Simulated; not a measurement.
# Zr2TiO6: a closer look at a trial structure, part 2 of 2

This session takes a relaxed cell of Zr2TiO6 and sets out to locate the band edges and the effective masses and see how the gap depends on the level of theory.

DFT PBE, scalar-relativistic, plane waves, PAW. The steps go on from the part before.

## 4. The same geometry with LDA

Contents of input.yaml:

```yaml
crystal:
  lattice:
    - [7.461381492, -1.6200463354, 0.0]
    - [7.461381492, 1.6200463354, 0.0]
    - [-0.2320768966, 0.0, 4.908041742]
  atoms:
    - { symbol: Zr, position: [0.3390190666, 0.3530768795, 0.4931762218] }
    - { symbol: Zr, position: [0.6469231205, 0.6609809334, 0.5068237782] }
    - { symbol: Ti, position: [0.0877759151, 0.9122240849, 0.0] }
    - { symbol: O, position: [0.4219233668, 0.4576561813, 0.1869340918] }
    - { symbol: O, position: [0.7687763792, 0.787804093, 0.3102598087] }
    - { symbol: O, position: [0.0836823027, 0.1027136814, 0.2854703657] }
    - { symbol: O, position: [0.8972863186, 0.9163176973, 0.7145296343] }
    - { symbol: O, position: [0.212195907, 0.2312236208, 0.6897401913] }
    - { symbol: O, position: [0.5423438187, 0.5780766332, 0.8130659082] }
basis:
  ecutwfc: 420
kpoints:
  mp_grid: { grid: [8, 8, 6] }
  band_path:
    path:
      - [[0.0, 0.0, 0.0], [-0.26181208, 0.26181208, 0.0]]
      - [[-0.73818792, -0.26181208, 0.0], [-0.5, -0.5, 0.0], [0.0, 0.0, 0.0], [-0.5, -0.5, 0.5], [-0.73988234, -0.26011766, 0.5]]
      - [[-0.26011766, 0.26011766, 0.5], [0.0, 0.0, 0.5], [0.0, 0.0, 0.0]]
      - [[-0.5, 0.0, 0.5], [0.0, 0.0, 0.0], [-0.5, 0.0, 0.0]]
    npoints: 14
hamiltonian:
  xc: lda
scf:
  occupations: { method: gaussian, width: 0.02 }
  n_extra_bands: 22
output:
  forces: true
  stress: true
  eigenvalues: true
  populations: true
  dos: { projected: true, de: 0.02, nscf_kmesh: { grid: [12, 12, 9] } }
  bader: true
```

Launch:

```
$ dft run input.yaml --threads 4 --pin off --max-ram 8192MiB --backend cpu --events-out ev --progress --plain --runs-dir out
```

Log:

```text
Warning: RAYON_NUM_THREADS=4 ignored (pool sized by the plan → 4); use --threads N
basis.fft_grid_basis auto: the FFT boxes are laid along the combinations [[1, -1, 0], [0, 1, 0], [0, 0, 1]] of the cell's own vectors, 3.240, 7.635 and 4.914 Å long. The dense box has 24×54×36 points. Along the cell's own vectors, as sized, it would have 54×54×36, 2.25 times as many. Of the 2 symmetry operations that the crystal satisfies within crystal.symmetry.tolerance (time reversal apart; of a slab, those that keep its plane) the dense box along the cell's own vectors carries 2, and the one as laid loses 1 of those. basis.fft_grid_basis: typed keeps the cell's own vectors: state it where this run's energies or levels are differenced outside the engine with another run's, or held beside a run that keeps those vectors.
scf.n_extra_bands = 22 over 36 filled bands (N_el = 72.0): the run solves 58 bands
Engine: dft, aarch64-unknown-linux-gnu
Pseudopotentials: kind: paw
Pseudopotential: Zr, paw, valence charge 12, recommended cutoff 420 eV (normal), Zr.paw
Pseudopotential: Ti, paw, valence charge 12, recommended cutoff 420 eV (normal), Ti.paw
Pseudopotential: O, paw, valence charge 6, recommended cutoff 420 eV (normal), O.paw
Functional definition: SPW92
  exchange = slater_x
  correlation = pw_c
Crystal: 9 atoms, lattice volume = 118.655 Å³
Basis set: ecut = 420 eV, 2347 PW (Γ), FFT grids on a1−a2, a2, a3
Bands: 58, of which v1, the nominal top of the filled ones, is band 36 counted from 1 (35 counted from 0)
Symmetry: 2 space group operations
Space group: C2 (ITA 5), of the structure as read, at distance tolerance 4.9e-5 Å
k-points: 114 of 384 (time reversal used)
Non-local potential: Zr, projectors of the file, l = 0: 3, l = 1: 2, l = 2: 2, l = 3: 2
Non-local potential: Ti, projectors of the file, l = 0: 3, l = 1: 2, l = 2: 3, l = 3: 1
Non-local potential: O, projectors of the file, l = 0: 2, l = 1: 2, l = 2: 1
PAW form: soft (Blöchl's): semilocal exchange-correlation on the pseudo side does not see the compensation charge
PAW frozen core: Zr, regenerated for the run's functional, and the local potential with it (the file was generated under x = pbe(κ = 0.804, μ = 0.2195149727645171), c = pbe(β = 0.06672455060314922))
PAW frozen core: Ti, regenerated for the run's functional, and the local potential with it (the file was generated under x = pbe(κ = 0.804, μ = 0.2195149727645171), c = pbe(β = 0.06672455060314922))
PAW frozen core: O, regenerated for the run's functional, and the local potential with it (the file was generated under x = pbe(κ = 0.804, μ = 0.2195149727645171), c = pbe(β = 0.06672455060314922))
PAW one-centre angular grid: Zr, 590 points (default); XC on 64 Gauss nodes
PAW one-centre angular grid: Ti, 590 points (default); XC on 64 Gauss nodes
PAW one-centre angular grid: O, 110 points (default); XC on 64 Gauss nodes
Initial density: superposition of atomic densities (neutral atoms: chi_scale 0, normalization atom), corrected by the library's trained network
Initial wavefunctions: pseudopotential atomic-orbital guess
Functional: x = slater, c = lda
SCF iter   1: F=—  HF=-13951.034014 eV  |F-HF|=—  |Δ(HF+E_count)|=         —  Δρ=1.80e-2  dr2=3.66e-1  ethr=1.77e-3  ⟨swp⟩=5.8  Hψ=25657  notcnv=0  defer=1022
preconditioner: auto → Resta (q_TF=auto, 2.510 Å⁻¹)  ε∞=3.3  [insulator: Δε(μ)=2.938 eV  Ē_g=17.235 eV  σ=0.020 eV  W_gap=1.00  n_scr=30 (ndim 8)  ℏωp=26.4 eV  f_vac=0.088  D(μ)=0.00/eV (n_scr^D=0)  ε∞_Penn≈3.3]
SCF iter   2: F=—  HF=-13950.978819 eV  |F-HF|=—  |Δ(HF+E_count)|=   5.52e-2  Δρ=1.06e-2  dr2=1.15e-1  ethr=5.08e-4  ⟨swp⟩=2.2  Hψ=9904  notcnv=0  defer=1739
SCF iter   3: F=—  HF=-13950.957413 eV  |F-HF|=—  |Δ(HF+E_count)|=   2.14e-2  Δρ=2.81e-3  dr2=6.89e-3  ethr=1.60e-4  ⟨swp⟩=2.3  Hψ=7732  notcnv=0  defer=1739
SCF iter   4: F=—  HF=-13950.956083 eV  |F-HF|=—  |Δ(HF+E_count)|=   1.33e-3  Δρ=1.35e-3  dr2=1.62e-3  ethr=9.57e-6  ⟨swp⟩=2.0  Hψ=7639  notcnv=0  defer=1739
SCF iter   5: F=—  HF=-13950.955757 eV  |F-HF|=—  |Δ(HF+E_count)|=   3.26e-4  Δρ=3.82e-4  dr2=1.58e-4  ethr=2.25e-6  ⟨swp⟩=2.0  Hψ=7259  notcnv=0  defer=1739
SCF iter   6: F=—  HF=-13950.955742 eV  |F-HF|=—  |Δ(HF+E_count)|=   1.52e-5  Δρ=1.31e-4  dr2=1.57e-5  ethr=2.19e-7  ⟨swp⟩=2.0  Hψ=7180  notcnv=0  defer=1739
SCF iter   7: F=—  HF=-13950.955744 eV  |F-HF|=—  |Δ(HF+E_count)|=   2.63e-6  Δρ=4.14e-5  dr2=1.94e-6  ethr=2.18e-8  ⟨swp⟩=2.1  Hψ=10735  notcnv=0  defer=1739
SCF iter   8: F=—  HF=-13950.955744 eV  |F-HF|=—  |Δ(HF+E_count)|=   1.83e-7  Δρ=3.07e-5  dr2=1.07e-6  ethr=2.70e-9  ⟨swp⟩=2.0  Hψ=7609  notcnv=0  defer=1739
SCF iter   9: F=—  HF=-13950.955744 eV  |F-HF|=—  |Δ(HF+E_count)|=   1.28e-7  Δρ=9.13e-6  dr2=1.03e-7  ethr=1.48e-9  ⟨swp⟩=2.0  Hψ=6774  notcnv=0  defer=1739
SCF iter  10: F=-13950.955744 eV  HF=-13950.955744 eV  |F-HF|=2.19e-9  |Δ(HF+E_count)|=   4.06e-9  Δρ=1.78e-6  dr2=4.79e-9  ethr=1.39e-10  ⟨swp⟩=10.6  Hψ=28201  notcnv=0
SCF 1 converged in 10 iterations: F = -13950.955744 eV  dr2 = 4.79e-9
NSCF: frozen V_eff on 130 k-points
NSCF: frozen V_eff on 355 k-points
SCF converged after 10 iterations
Free energy (F): -13950.955744 eV
Harris-Foulkes:  -13950.955744 eV  (|F-HF|=2.19e-9)
Internal energy: -13950.955744 eV  (E = F + TS)
E sigma→0 (E₀):  -13950.955744 eV
Fermi energy:    8.608696 eV
--- Per-component energies (eV) ---
  E_band       = -562.216172
  E_kinetic    = 1982.127369
  E_local      = -5065.811562  (includes V_loc(G=0)·N_el)
  E_nonlocal   = 464.973744
  E_hartree    = 1835.624770
  E_xc         = -853.918901
  E_vxc        = -1063.867774  (∫ρ·V_xc dr)
  E_paw        = -7574.079016  (= ΣΔE_a)
  E_vpaw       = -550.903834  (= ΣTr[D̂ρ^β])
  E_aug_tail   = 0.015164  (compensation charges beyond the density's cutoff)
  E_ewald      = -4741.535593
  E_core_change = 1.648281  (= ΣΔE_core)
  E_smearing   = -0.000000  (= −TS)
  E_closure    = -0.000000  (closes the sum)
  Σ components = -13950.955744   (vs F -13950.955744, Δ=0.00e0)
--- Forces (eV/Å), atoms counted from 1 ---
  atom   1  Zr    -0.11755213    -0.00303036    -0.05559402
  atom   2  Zr     0.11755213    -0.00303036     0.05559402
  atom   3  Ti     0.00000000    -0.27323081     0.00000000
  atom   4  O      0.12689268     0.17969092    -0.09159759
  atom   5  O      0.05834593     0.00166092     0.54893190
  atom   6  O     -0.04963434    -0.04171061     0.04013116
  atom   7  O      0.04963434    -0.04171061    -0.04013116
  atom   8  O     -0.05834593     0.00166092    -0.54893190
  atom   9  O     -0.12689268     0.17969092     0.09159759
  max |Σ_I F_I| component: 9.07e-6 eV/Å
--- Stress (GPa, compression-positive) ---
       -9.792029       0.000000      -0.098780
        0.000000     -10.857415       0.000000
       -0.098780       0.000000      -8.776898
  P = ⅓ Tr σ = -9.8088 GPa (-98.088 kbar)
--- Band table (eV; the first three rows and the last of 114) ---
  k-point 0: bands = ["-48.6427", "-40.2461", "-40.1996", "-25.2769", "-25.1982", "-25.1685", "-18.8580", "-18.5450", "-18.4085", "-18.2708", "-18.1722", "-18.0829", "-9.7303", "-9.0554", "-8.7742", "-8.5550", "-8.2151", "-7.9994", "2.7010", "2.8923", "3.0914", "3.2307", "3.5064", "3.7764", "4.0145", "4.5126", "4.7615", "5.2163", "5.3157", "5.3649", "5.6225", "6.1640", "6.3290", "6.5009", "6.7344", "6.9985", "10.2779", "10.4259", "10.6494", "11.1087", "11.4739", "11.6147", "12.4545", "12.5369", "12.6152", "13.2143", "13.2375", "13.6174", "15.3366", "16.2785", "16.5121", "16.6208", "16.6278", "17.0732", "18.0482", "19.9810", "20.7572", "21.1172"]
  k-point 1: bands = ["-48.6427", "-40.2461", "-40.1996", "-25.2771", "-25.1981", "-25.1687", "-18.8566", "-18.5483", "-18.4095", "-18.2712", "-18.1721", "-18.0828", "-9.6769", "-9.0987", "-8.7924", "-8.5406", "-8.1982", "-8.0212", "2.6950", "2.9125", "3.0586", "3.2875", "3.5204", "3.8151", "4.0033", "4.4892", "4.8752", "5.2360", "5.3071", "5.4770", "5.6706", "6.0561", "6.1664", "6.4816", "6.6603", "6.8658", "10.2752", "10.4201", "10.7123", "11.0776", "11.4992", "11.6663", "12.4129", "12.5498", "12.7292", "13.2503", "13.3303", "13.7786", "15.1349", "16.2829", "16.5471", "16.6087", "16.7955", "17.2640", "17.7856", "19.3776", "20.7039", "20.9131"]
  k-point 2: bands = ["-48.6427", "-40.2460", "-40.1995", "-25.2774", "-25.1981", "-25.1690", "-18.8539", "-18.5548", "-18.4115", "-18.2718", "-18.1720", "-18.0827", "-9.5422", "-9.2002", "-8.8255", "-8.5168", "-8.2183", "-8.0217", "2.6146", "2.8855", "3.0570", "3.5258", "3.6406", "3.8900", "3.9672", "4.5161", "5.0216", "5.1278", "5.2537", "5.5588", "5.7360", "5.9589", "6.1231", "6.3858", "6.4755", "6.5544", "10.2423", "10.3851", "10.9145", "11.0842", "11.5416", "11.7656", "12.2680", "12.5119", "13.0001", "13.1746", "13.3780", "14.4967", "14.8771", "16.2303", "16.5529", "16.6358", "16.8322", "17.2553", "17.8446", "18.6495", "19.7921", "20.9308"]
  k-point 113: bands = ["-48.6427", "-40.2458", "-40.1997", "-25.2776", "-25.1981", "-25.1691", "-18.8468", "-18.5511", "-18.4194", "-18.2796", "-18.1723", "-18.0824", "-9.3493", "-9.1857", "-9.0614", "-8.6003", "-8.0637", "-8.0594", "2.5082", "2.9639", "3.1798", "3.4804", "3.7351", "3.9609", "4.0655", "4.7090", "4.7472", "5.0938", "5.2139", "5.2232", "5.6779", "5.7629", "6.2747", "6.3739", "6.5182", "6.7479", "10.3289", "10.3475", "10.8700", "11.0506", "11.5408", "11.7047", "12.5456", "12.6329", "12.9236", "13.1876", "13.2381", "14.6182", "15.3330", "16.0986", "16.4759", "16.6660", "16.8348", "16.8820", "17.3944", "18.9261", "19.6786", "20.5546"]
--- Löwdin populations: 9 sites ---
  site symbol       q [e]
     0     Zr     10.5821
     1     Zr     10.5821
     2     Ti     10.6928
     3      O      6.6287
     4      O      6.6215
     5      O      6.6679
     6      O      6.6679
     7      O      6.6215
     8      O      6.6287
  spilling = 0.004260 (of n_electrons = 72.000000)
--- Bader charges: 9 sites ---
  site symbol  charge [e]  shift [e]
     0     Zr      2.5509     0.0005
     1     Zr      2.5510     0.0005
     2     Ti      2.2021     0.0059
     3      O     -1.1691     0.0023
     4      O     -1.2395     0.0003
     5      O     -1.2433     0.0008
     6      O     -1.2433     0.0008
     7      O     -1.2395     0.0003
     8      O     -1.1692     0.0023
  estimated error of the sums over rays = 4.1e-4 e
```

Wall time 1.9 min (4 threads of Arm Neoverse V2, shared host); peak memory 1.5 GiB.

Per atom:

| atom | Löwdin electrons | Bader charge (e) | Bader volume (Å³) |
| --- | --- | --- | --- |
| Zr1 | 10.58 | +2.55 | 10.8 |
| Zr2 | 10.58 | +2.55 | 10.8 |
| Ti3 | 10.69 | +2.20 | 7.8 |
| O4 | 6.63 | -1.17 | 14.4 |
| O5 | 6.62 | -1.24 | 15.7 |
| O6 | 6.67 | -1.24 | 14.6 |
| O7 | 6.67 | -1.24 | 14.6 |
| O8 | 6.62 | -1.24 | 15.7 |
| O9 | 6.63 | -1.17 | 14.4 |

The Löwdin counts miss 0.31 of the 72 electrons, which the atomic orbitals do not span, so they are no charges.

From bands.tsv, the levels nearest the gap at the path's corners, in eV from the valence-band top:

```tsv
point	band 33	band 34	band 35	band 36	band 37	band 38	band 39	band 40
Γ	-0.70	-0.53	-0.30	-0.03	3.25	3.40	3.62	4.08
C	-1.14	-1.01	-0.74	-0.55	3.26	3.44	3.57	4.81
C2	-1.14	-1.01	-0.74	-0.55	3.26	3.44	3.57	4.81
Y2	-0.78	-0.71	-0.52	-0.03	3.20	3.37	3.42	4.07
Γ	-0.70	-0.53	-0.30	-0.03	3.25	3.40	3.62	4.08
M2	-0.76	-0.66	-0.51	-0.28	3.30	3.32	3.84	4.02
D	-0.95	-0.58	-0.52	-0.27	3.16	3.44	3.55	4.76
D2	-0.95	-0.58	-0.52	-0.27	3.16	3.44	3.55	4.76
A	-0.85	-0.78	-0.69	-0.64	3.19	3.33	3.99	4.11
Γ	-0.70	-0.53	-0.30	-0.03	3.25	3.40	3.62	4.08
L2	-0.91	-0.57	-0.50	-0.29	3.16	3.43	3.57	4.72
Γ	-0.70	-0.53	-0.30	-0.03	3.25	3.40	3.62	4.08
V2	-1.07	-0.95	-0.76	-0.59	3.26	3.44	3.55	4.82
```

Highest filled and lowest empty level along the path:

```
distance (1/Å)  highest filled (eV)  lowest empty (eV)
          0.00                -0.03               3.25
          0.29                -0.18               3.31
          0.58                -0.40               3.26
          0.87                -0.59               3.25
          1.08                -0.54               3.25
          1.35                -0.59               3.17
          1.61                -0.20               3.19
          1.87                -0.03               3.20
          2.03                -0.02               3.20
          2.15                 0.00               3.20
          2.27                -0.02               3.23
          2.41                -0.04               3.24
          2.63                -0.15               3.19
          2.84                -0.30               3.22
          3.06                -0.29               3.29
          3.31                -0.25               3.33
          3.58                -0.34               3.38
          3.84                -0.35               3.26
          4.04                -0.27               3.16
          4.33                -0.43               3.25
          4.62                -0.61               3.35
          4.91                -0.68               3.22
          5.14                -0.60               3.19
          5.32                -0.39               3.22
          5.51                -0.13               3.25
          5.69                -0.03               3.25
          5.94                -0.33               3.22
          6.28                -0.40               3.37
          6.61                -0.15               3.28
          6.94                -0.04               3.25
          7.22                -0.24               3.30
          7.50                -0.44               3.24
          7.79                -0.57               3.26
```

Counts of states by energy window (eV from the valence-band top), total and by projection:

```csv
from,to,total,Zr 4d,Ti 3d,O 2p
-4,-3,10.41,1.75,0.98,7.25
-3,-2,6.66,0.66,0.41,5.22
-2,-1,9.55,0.62,0.37,8.19
-1,0,7.32,0.21,0.12,6.82
0,1,0.01,0.00,0.00,0.01
1,2,0.00,0.00,0.00,0.00
2,3,0.00,0.00,0.00,0.00
3,4,6.04,0.84,4.28,0.77
4,5,5.44,3.45,0.85,0.83
5,6,7.67,4.67,1.19,1.38
6,7,2.97,0.95,0.98,0.69
7,8,1.49,0.51,0.05,0.16
8,9,3.88,1.98,0.07,0.57
```

Below -4 eV lie 38 or so more states.

## 5. Changing settings: lower_state_search standard

Changes to input.yaml since step 4:

```diff
@@ -19,9 +19,2 @@
   mp_grid: { grid: [8, 8, 6] }
-  band_path:
-    path:
-      - [[0.0, 0.0, 0.0], [-0.26181208, 0.26181208, 0.0]]
-      - [[-0.73818792, -0.26181208, 0.0], [-0.5, -0.5, 0.0], [0.0, 0.0, 0.0], [-0.5, -0.5, 0.5], [-0.73988234, -0.26011766, 0.5]]
-      - [[-0.26011766, 0.26011766, 0.5], [0.0, 0.0, 0.5], [0.0, 0.0, 0.0]]
-      - [[-0.5, 0.0, 0.5], [0.0, 0.0, 0.0], [-0.5, 0.0, 0.0]]
-    npoints: 14
 hamiltonian:
@@ -30,9 +23,6 @@
   occupations: { method: gaussian, width: 0.02 }
-  n_extra_bands: 22
+  lower_state_search: standard
 output:
   forces: true
+  eigenvalues: true
   stress: true
-  eigenvalues: true
-  populations: true
-  dos: { projected: true, de: 0.02, nscf_kmesh: { grid: [12, 12, 9] } }
-  bader: true
```

Launch:

```
$ dft run input.yaml --threads 4 --pin off --max-ram 8192MiB --backend cpu --events-out ev --progress --plain --runs-dir out
```

Log (excerpt; [...] marks lines left out):

```text
Warning: RAYON_NUM_THREADS=4 ignored (pool sized by the plan → 4); use --threads N
[...]
Pseudopotentials: kind: paw
Pseudopotential: Zr, paw, valence charge 12, recommended cutoff 420 eV (normal), Zr.paw
Pseudopotential: Ti, paw, valence charge 12, recommended cutoff 420 eV (normal), Ti.paw
Pseudopotential: O, paw, valence charge 6, recommended cutoff 420 eV (normal), O.paw
Functional definition: SPW92
[...]
Crystal: 9 atoms, lattice volume = 118.655 Å³
Basis set: ecut = 420 eV, 2347 PW (Γ), FFT grids on a1−a2, a2, a3
Bands: 45, of which v1, the nominal top of the filled ones, is band 36 counted from 1 (35 counted from 0)
Symmetry: 2 space group operations
Space group: C2 (ITA 5), of the structure as read, at distance tolerance 4.9e-5 Å
k-points: 114 of 384 (time reversal used)
[...]
SCF iter   9: F=-13950.955744 eV  HF=-13950.955744 eV  |F-HF|=2.94e-8  |Δ(HF+E_count)|=   5.47e-8  Δρ=6.94e-6  dr2=8.29e-8  ethr=1.39e-10  ⟨swp⟩=7.1  Hψ=20765  notcnv=0
[...]
SCF converged after 9 iterations
Free energy (F): -13950.955744 eV
[...]
E sigma→0 (E₀):  -13950.955744 eV
Fermi energy:    8.608764 eV
[...]
--- Forces (eV/Å), atoms counted from 1 ---
  atom   1  Zr    -0.11752545    -0.00303069    -0.05566101
  atom   2  Zr     0.11752545    -0.00303069     0.05566101
  atom   3  Ti     0.00000000    -0.27321880     0.00000000
  atom   4  O      0.12685422     0.17965882    -0.09155272
  atom   5  O      0.05831396     0.00166097     0.54889419
  atom   6  O     -0.04959893    -0.04170927     0.04016515
  atom   7  O      0.04959893    -0.04170927    -0.04016515
  atom   8  O     -0.05831396     0.00166097    -0.54889419
[...]
--- Stress (GPa, compression-positive) ---
       -9.791962       0.000000      -0.098512
        0.000000     -10.857287       0.000000
       -0.098512       0.000000      -8.776945
  P = ⅓ Tr σ = -9.8087 GPa (-98.087 kbar)
--- Band table (eV; the first three rows and the last of 114) ---
[...]
```

Wall time 15 s (4 threads of Arm Neoverse V2, shared host); peak memory 0.69 GiB.

| run | ending | energy change | pressure (GPa) | gap (eV) | force (eV/Å) | cycles | time |
| --- | --- | --- | --- | --- | --- | --- | --- |
| step 4 | converged | 0 | -9.8 | 3.16 | 0.55 | 10 | 1.9 min |
| variant | converged | 0.0 meV/atom | -9.8 | 3.16 | 0.55 | 9 | 15 s |

The changed input (search for lower states) leaves the energy the same to the digits printed.

## 6. Comparison of the levels of theory

| level | gap (eV) | pressure (GPa) | CPU time | against the first |
| --- | --- | --- | --- | --- |
| PBE | 3.24 | 0.0 | 7 min | × 1 |
| LDA | 3.16 | -9.8 | 7.4 min | × 1.1 |

All at the geometry relaxed with the first.

## 7. Results

What follows sums up all 2 parts.

| quantity | value |
| --- | --- |
| gap over the zone | 3.24 eV, indirect |
| valence top, conduction bottom (fractional k) | (0.250, 0.250, 0.005), (0.000, 0.500, 0.500) |
| hole masses | 1.55 to 2.70 m0 along the directions sampled |
| electron masses | 1.93 to 6.50 m0 along the directions sampled, bands without a fitted extremum left out |
| gap (LDA) | 3.16 eV, indirect on the path |
| Bader charges (LDA) | Zr +2.55, Ti +2.20, O -1.24 to -1.17 e |

The curvatures give 1.93 to 6.50 m0 for electrons and 1.55 to 2.70 m0 for holes. These cover the sampled directions only, and leave out those where a band is flat or has no extremum. The gap runs from 3.16 eV with LDA to 3.24 eV with PBE. At this fixed cell LDA gives -9.8 GPa, so it would relax to a smaller volume.
